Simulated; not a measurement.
# C: compression at zero temperature, part 4 of 4

Aim: relax C at pressures from -3 to 60 GPa within the symmetry of the start, and follow volume, cell shape and gap.

DFT LDA, scalar-relativistic, plane waves, PAW. Earlier steps stand in the parts before.

### Step 12. Relaxing at 60 GPa

Input file input.yaml:

```yaml
crystal:
  lattice:
    - [2.0254243222, -1.1694189994, -0.0117119394]
    - [2.0254243222, 1.1694189994, -0.0117119394]
    - [-1.3358266222, 0.0, 2.5670807975]
  atoms:
    - { symbol: C, position: [0.8344264131, 0.8344264131, 0.0032768387] }
    - { symbol: C, position: [0.1655735869, 0.1655735869, 0.9967231613] }
basis:
  ecutwfc: 420
kpoints:
  mp_grid: { grid: [18, 18, 18] }
hamiltonian:
  xc: lda
scf:
  occupations: { method: gaussian, width: 0.02 }
output:
  forces: true
  stress: true
  eigenvalues: true
relax:
  adjacent_minimum: "off"
  f_tol: 0.008
  max_steps: 50
  cell: { stress_tol: 0.08, p_target: 60.0 }
```

Run with:

```console
$ dft run input.yaml --threads 1 --pin off --max-ram 2560MiB --backend cpu --events-out ev --progress --plain --runs-dir out
```

What it wrote:

```text
Warning: RAYON_NUM_THREADS=1 ignored (pool sized by the plan → 1); use --threads N
Engine: dft, x86_64-unknown-linux-gnu
Pseudopotentials: kind: paw
Pseudopotential: C, paw, valence charge 4, recommended cutoff 420 eV (normal), C.paw
Functional definition: SPW92
  exchange = slater_x
  correlation = pw_c
Crystal: 2 atoms, lattice volume = 12.124 Å³
Basis set: ecut = 420 eV, 231 PW (Γ)
Bands: 8, of which v1, the nominal top of the filled ones, is band 4 counted from 1 (3 counted from 0)
Symmetry: 4 space group operations
Space group: C2/m (ITA 12), of the structure as read, at distance tolerance 2.3e-5 Å
k-points: 1550 of 5832
Non-local potential: C, projectors of the file, l = 0: 2, l = 1: 2, l = 2: 1
PAW form: soft (Blöchl's): semilocal exchange-correlation on the pseudo side does not see the compensation charge
PAW frozen core: C, regenerated for the run's functional, and the local potential with it (the file was generated under x = pbe(κ = 0.804, μ = 0.2195149727645171), c = pbe(β = 0.06672455060314922))
PAW one-centre angular grid: C, 110 points (default); XC on 64 Gauss nodes
Initial density: superposition of atomic densities (neutral atoms: chi_scale 0, normalization atom), corrected by the library's trained network
Initial wavefunctions: pseudopotential atomic-orbital guess
Functional: x = slater, c = lda
SCF iter   1: F=—  HF=-485.399728 eV  |F-HF|=—  |Δ(HF+E_count)|=         —  Δρ=6.99e-3  dr2=4.68e-3  ethr=1.77e-3  ⟨swp⟩=5.1  Hψ=82122  notcnv=0
preconditioner: auto → none  [insulator: Δε(μ)=0.403 eV  Ē_g=21.008 eV  σ=0.020 eV  W_gap=1.00  n_scr=2 (ndim 8)  ℏωp=30.2 eV  f_vac=0.000  D(μ)=0.00/eV (n_scr^D=0)  ε∞_Penn≈3.1]
SCF iter   2: F=—  HF=-485.398162 eV  |F-HF|=—  |Δ(HF+E_count)|=   1.57e-3  Δρ=2.39e-3  dr2=2.92e-4  ethr=5.85e-5  ⟨swp⟩=2.4  Hψ=32600  notcnv=0
SCF iter   3: F=—  HF=-485.398080 eV  |F-HF|=—  |Δ(HF+E_count)|=   8.24e-5  Δρ=6.22e-4  dr2=1.06e-5  ethr=3.65e-6  ⟨swp⟩=2.1  Hψ=18041  notcnv=0
SCF iter   4: F=—  HF=-485.398080 eV  |F-HF|=—  |Δ(HF+E_count)|=   1.34e-7  Δρ=3.87e-5  dr2=1.58e-7  ethr=1.32e-7  ⟨swp⟩=2.0  Hψ=18212  notcnv=0
iter 5 did not close the SCF: its close was put off for the readings that it lacked (scf_convergence_deferred on its scf_iter line)
SCF iter   5: F=-485.398080 eV  HF=-485.398080 eV  |F-HF|=2.64e-10  |Δ(HF+E_count)|=   7.12e-8  Δρ=2.75e-6  dr2=5.91e-10  ethr=1.97e-9  ⟨swp⟩=2.5  Hψ=17982  notcnv=0
SCF iter   6: F=-485.398080 eV  HF=-485.398080 eV  |F-HF|=3.41e-13  |Δ(HF+E_count)|=  1.69e-10  Δρ=2.97e-7  dr2=3.59e-12  ethr=7.39e-12  ⟨swp⟩=1.2  Hψ=38062  notcnv=0
SCF 1 converged in 6 iterations: F = -485.398080 eV  dr2 = 3.59e-12
relax step   1: F+E_penalty+E_count = -485.39807979 eV  Δ(F+E_penalty+E_count) = +0.000e0 eV  max|allowed force component| = 5.463e-2 eV/Å  Δτ_max = 0.0000 Å  P = +72.353 GPa  Ω = 12.124 Å³  (6 SCF iters, dr2 threshold 1.00e-7 eV, accepted)
[... 14 lines left out ...]
relax step   2: F+E_penalty+E_count = -485.31848488 eV  Δ(F+E_penalty+E_count) = +7.959e-2 eV  max|allowed force component| = 2.824e-1 eV/Å  Δτ_max = 0.0001 Å  P = +68.036 GPa  Ω = 11.736 Å³  energy of the carried Pulay correction = +2.361e-3 eV  (6 SCF iters, dr2 threshold 2.00e-7 eV, accepted)
[... 25 lines left out ...]
relax step   4: F+E_penalty+E_count = -485.35065805 eV  Δ(F+E_penalty+E_count) = -1.018e-3 eV  max|allowed force component| = 1.419e-2 eV/Å  Δτ_max = 0.0103 Å  P = +60.537 GPa  Ω = 11.802 Å³  energy of the carried Pulay correction = +1.955e-3 eV  (6 SCF iters, dr2 threshold 2.00e-7 eV, accepted)
[... 32 lines left out ...]
relax step   6: F+E_penalty+E_count = -485.35136262 eV  Δ(F+E_penalty+E_count) = +1.304e-3 eV  max|allowed force component| = 1.104e-3 eV/Å  Δτ_max = 0.0000 Å  P = +59.824 GPa  Ω = 11.807 Å³  stress off target by 4.37e-1 GPa  SCF on the basis re-selected at this cell (its energy is not comparable with the rows above)  (8 SCF iters)
[... 32 lines left out ...]
relax step   8: F+E_penalty+E_count = -485.34578106 eV  Δ(F+E_penalty+E_count) = +2.189e-3 eV  max|allowed force component| = 1.847e-3 eV/Å  Δτ_max = 0.0005 Å  P = +60.015 GPa  Ω = 11.792 Å³  energy of the carried Pulay correction = +1.057e-4 eV  (7 SCF iters, dr2 threshold 4.50e-8 eV, accepted)
[... 16 lines left out ...]
relax step   9: F+E_penalty+E_count = -485.34566700 eV  Δ(F+E_penalty+E_count) = +1.141e-4 eV  max|allowed force component| = 1.855e-3 eV/Å  Δτ_max = 0.0000 Å  P = +60.007 GPa  Ω = 11.792 Å³  stress off target by 1.98e-2 GPa  SCF on the basis re-selected at this cell (its energy is not comparable with the rows above)  (8 SCF iters)
[... 1 line left out ...]
SCF converged after 8 iterations
Free energy (F): -485.345667 eV
Harris-Foulkes:  -485.345667 eV  (|F-HF|=5.68e-14)
Internal energy: -485.345649 eV  (E = F + TS)
E sigma→0 (E₀):  -485.345658 eV
Entropy (-TS):   -0.000018 eV (-0.009 meV/atom)
Fermi energy:    12.647303 eV
--- Per-component energies (eV) ---
  E_band       = 21.281026
  E_kinetic    = 191.760530
  E_local      = -176.720303  (includes V_loc(G=0)·N_el)
  E_nonlocal   = 59.036422
  E_hartree    = 42.816260
  E_xc         = -98.056060
  E_vxc        = -122.072863  (∫ρ·V_xc dr)
  E_paw        = -184.665437  (= ΣΔE_a)
  E_vpaw       = -16.355305  (= ΣTr[D̂ρ^β])
  E_aug_tail   = 0.000023  (compensation charges beyond the density's cutoff)
  E_ewald      = -319.642751
  E_core_change = 0.125665  (= ΣΔE_core)
  E_smearing   = -0.000018  (= −TS)
  E_closure    = -0.000000  (closes the sum)
  Σ components = -485.345667   (vs F -485.345667, Δ=0.00e0)
--- Forces (eV/Å), atoms counted from 1 ---
  atom   1  C     -0.00002707    -0.00000000    -0.00185549
  atom   2  C      0.00002707     0.00000000     0.00185549
  max |Σ_I F_I| component: 3.39e-21 eV/Å
--- Stress (GPa, compression-positive) ---
       60.001046      -0.000000       0.000041
       -0.000000      60.000286       0.000000
        0.000041       0.000000      60.019772
  P = ⅓ Tr σ = 60.0070 GPa (600.070 kbar)
--- Band table (eV; the first three rows and the last of 1550) ---
  k-point 0: bands = ["-9.3078", "8.3503", "9.4240", "9.4240", "21.0727", "21.4209", "21.4209", "24.2212"]
  k-point 1: bands = ["-9.2566", "8.0261", "9.4140", "9.4140", "21.4111", "21.4111", "21.4696", "24.2810"]
  k-point 2: bands = ["-9.1045", "7.1694", "9.3849", "9.3849", "21.3849", "21.3849", "22.4931", "24.5041"]
  k-point 1549: bands = ["-2.8556", "-2.2333", "5.8420", "11.5741", "14.4583", "22.2591", "27.1222", "29.4930"]
--- Relaxed structure (7 steps of the walk, 7 accepted, 2 SCFs on fresh bases) ---
  F+E_penalty+E_count = -485.34566700 eV   max|allowed force component| = 1.855e-3 eV/Å   (the final SCF, on the basis selected at the relaxed cell)
  cell:  # Å, volume = 11.7919 Å³
    - [2.0541758211756487, -1.18599865833978, -0.01173335924607433]
    - [2.0541758211756487, 1.18599865833978, -0.011733359246074337]
    - [-1.3556214623677787, -8.033332318179997e-18, 2.427825765621142]
  atoms:
    - { symbol: C, position: [0.8363851622313319, 0.8363851622313319, 0.009155500385509559] }
    - { symbol: C, position: [0.16361483776866825, 0.16361483776866825, 0.9908444996144905] }
```

Wall time 73 s (1 thread of Oxide Virtual Turin-like (Zen 5), shared host); peak memory 0.55 GiB.

Step by step:

| step | E - E(step 1) (eV/cell) | largest force component (eV/Å) | pressure (GPa) | volume (Å³) |
| --- | --- | --- | --- | --- |
| 1 | 0.0000 | 0.0546 | 72.35 | 12.12 |
| 2 | 0.0796 | 0.2824 | 68.04 | 11.74 |
| 3 | 0.0484 | 0.1893 | 62.02 | 11.80 |
| 4 | 0.0474 | 0.0142 | 60.54 | 11.80 |
| 5 | 0.0454 | 0.0010 | 60.03 | 11.81 |
| 6 | 0.0467 | 0.0011 | 59.82 | 11.81 |
| 7 | 0.0501 | 0.0032 | 59.98 | 11.80 |
| 8 | 0.0523 | 0.0018 | 60.01 | 11.79 |
| 9 | 0.0524 | 0.0019 | 60.01 | 11.79 |

Step 1 is the start. Steps 6, 9 each repeat the geometry before them on a plane-wave basis chosen anew, so the energy can jump there without any move.

Lengths and angles in the start's conventional setting:

«Before» is this run's own start.

|  | before | after | change |
| --- | --- | --- | --- |
| a (Å) | 2.339 | 2.372 | +1.4 % |
| b (Å) | 2.339 | 2.372 | +1.4 % |
| c (Å) | 7.678 | 7.260 | -5.4 % |
| volume (Å³/atom) | 6.06 | 5.90 | -2.7 % |
| shortest distance (Å) | 1.350 | 1.370 | +1.5 % |
| space group (0.01 Å) | R-3m | R-3m | same |

### Step 13. The gap over the whole zone at 60 GPa

Input file input.yaml:

```yaml
crystal:
  lattice:
    - [2.0541758212, -1.1859986583, -0.0117333592]
    - [2.0541758212, 1.1859986583, -0.0117333592]
    - [-1.3556214624, 0.0, 2.4278257656]
  atoms:
    - { symbol: C, position: [0.8363851622, 0.8363851622, 0.0091555004] }
    - { symbol: C, position: [0.1636148378, 0.1636148378, 0.9908444996] }
basis:
  ecutwfc: 420
kpoints:
  mp_grid: { grid: [18, 18, 18] }
  band_path: { path: [VBM, CBM], npoints: 2 }
hamiltonian:
  xc: lda
scf:
  occupations: { method: gaussian, width: 0.02 }
output:
  forces: true
  stress: true
  eigenvalues: true
checkpoint:
  read: start.run
  write: ck
  compress: false
  write_wavefunctions: false
  write_every: 100000
```

Run with:

```console
$ dft run input.yaml --threads 1 --pin off --max-ram 2560MiB --backend cpu --events-out ev --progress --plain --runs-dir out
```

What it wrote, shortened:

```text
Warning: the atoms were moved onto the symmetric positions of the space group found under crystal.symmetry.tolerance 1.0e-5 (fractional; no operation is sought that the atoms, as they stand in a round, miss by more than twice it, and no atom is moved by as much as it), and the run uses [...]
Warning: RAYON_NUM_THREADS=1 ignored (pool sized by the plan → 1); use --threads N
[...]
[... 3 set-up lines as earlier in the session ...]
[...]
Crystal: 2 atoms, lattice volume = 11.792 Å³
Basis set: ecut = 420 eV, 213 PW (Γ)
[...]
WARN: the band path's VBM lies 0.155 eV over its CBM: any gap on the run's own k-points comes from their sampling
[...]
NSCF: frozen V_eff on 3 k-points
SCF converged after 6 iterations
Free energy (F): -485.345667 eV
[...]
E sigma→0 (E₀):  -485.345658 eV
Entropy (-TS):   -0.000018 eV (-0.009 meV/atom)
Fermi energy:    12.647304 eV
[...]
--- Forces (eV/Å), atoms counted from 1 ---
  atom   1  C     -0.00001060    -0.00000000    -0.00185546
  atom   2  C      0.00001060     0.00000000     0.00185546
[...]
--- Stress (GPa, compression-positive) ---
       60.000696      -0.000000       0.000109
       -0.000000      60.000695      -0.000000
        0.000109      -0.000000      60.019768
  P = ⅓ Tr σ = 60.0071 GPa (600.071 kbar)
--- Band table (eV; the first three rows and the last of 580) ---
  k-point 0: bands = ["-9.3078", "8.3503", "9.4240", "9.4240", "21.0727", "21.4209", "21.4209", "24.2212"]
[...]
```

Run time: 4.2 s. Hardware: 1 thread of Oxide Virtual Turin-like (Zen 5), shared host; peak memory 0.37 GiB.

A band crosses the Fermi level between the mesh points, so the gap seen on the mesh is not there.

### Step 14. All pressures together

Lengths are those of the vectors of the cell that was run:

```csv
P (GPa),V (Å³/atom),V/V0,a (Å),b (Å),c (Å),α (°),β (°),γ (°),ΔH (eV/atom)
0,8.62,1.000,2.445,2.445,3.616,109.7,109.7,60.0,0.000
3,8.05,0.934,2.439,2.439,3.427,110.8,110.8,60.0,0.155
8,7.56,0.877,2.431,2.431,3.272,111.9,111.9,60.0,0.398
15,7.14,0.828,2.421,2.421,3.140,112.6,112.6,60.0,0.718
30,6.57,0.762,2.402,2.402,2.972,113.8,113.8,60.0,1.357
60,5.90,0.684,2.372,2.372,2.781,115.2,115.2,60.0,2.519
```

ΔH is E + PV over the energy at zero pressure; a, b and c are the vectors of the computed cell. 

### Step 15. Outcome

This closing draws on all 4 parts.

| quantity | value |
| --- | --- |
| volume at 60 GPa | 5.90 Å³/atom, V/V0 = 0.684 |
| bulk modulus B0 (third-order Birch-Murnaghan) | 37 GPa |
| B0' | 8.7 |

In words: At 60 GPa the crystal has lost 31.6 % of its volume. The points follow one equation of state, B0 = 37 GPa. The cell gives way unevenly: a -3.0 %, b -3.0 %, c -23.1 %. Other structures may take over in this range; these runs cannot find them. Where a structure here is layered, its layers are held mostly by dispersion, which this level lacks, so their spacing and the stiffness across them are unreliable there.
